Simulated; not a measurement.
TiTeSe:

```
Te Se Ti
1.0
     3.68513    0.00000    0.00000
    -1.84256    3.19141    0.00000
     0.00000    0.00000    6.63475
Te Se Ti
1 1 1
Direct
  0.66667 0.33333 0.25167
  0.33333 0.66667 0.76962
  0.00000 0.00000 0.97872
```

The cell comes from a database or a generator and needn't be the stable form of this composition.

```yaml
Program: an electronic-structure code
Task: relaxation of cell and atoms
Functional: revPBE
Potentials_or_basis: built-in PAW
Cutoff: "420 eV (not typed: the program's choice for these potentials)"
k_mesh: 8 × 8 × 4
Occupations: fermi-dirac, width 0.05 eV
Spin: no spin polarisation
```

At the start: volume 26.01 Å³/atom.

How do energy, volume and symmetry change on relaxing?

It ends after 19 steps and the volume is 35.82 Å³/atom (+37.7 %); space group P3m1 (No. 156, to 0.05 Å).

Step by step:
```csv
step,energy change (eV),largest force (eV/Å),volume (Å³)
1,0.0000,0.2436,78.03
2,-0.0238,0.2628,82.01
3,-0.0413,0.0306,85.65
4,-0.0537,0.0788,88.21
5,-0.0550,0.0415,90.25
6,-0.0553,0.0096,89.71
7,-0.0621,0.0096,89.71
8,-0.0699,0.0027,93.65
9,-0.0739,0.0086,97.59
10,-0.0744,0.0014,99.25
11,-0.0743,0.0017,99.62
12,-0.0768,0.0016,99.62
13,-0.0777,0.0044,101.26
14,-0.0785,0.0357,105.08
15,-0.0782,0.0387,108.39
16,-0.0785,0.0171,107.63
17,-0.0786,0.0022,107.30
18,-0.0786,0.0015,107.47
19,-0.0795,0.0013,107.47
```

Final structure:
```xyz
3
Lattice="3.6966 0.0000 0.0000 -1.8483 3.2013 0.0000 0.0000 0.0000 9.0813" Properties=species:S:1:pos:R:3 pbc="T T T"
Te    1.8483    1.0671    1.7023
Se    0.0000    2.1342    7.5257
Ti    0.0000    0.0000    8.9346
```

Caveat: the volume moved by over 15 %; the plane-wave basis is chosen anew once the cell has moved, so the energies of steps on either side of that aren't comparable; this functional lacks dispersion, which binds the layers, so the pressure and a relaxed spacing across them are unreliable, and here the layers came unbound; the PAW data sets come from PBE, with cores solved anew for the run's functional, which leaves a small shift of forces and pressure.

Run time: the revPBE cell relaxation behind this (3 atoms in its input) needed 4.1 min of wall time on 2 threads of Intel Xeon at 2.5 GHz (Skylake/Cascade Lake), with a peak memory of 0.48 GiB. Launch command: `dft run input.yaml --threads 2 --pin off --max-ram 5632MiB --backend cpu --events-out ev --progress --plain --runs-dir out`. The host was shared, and the program was a development build.
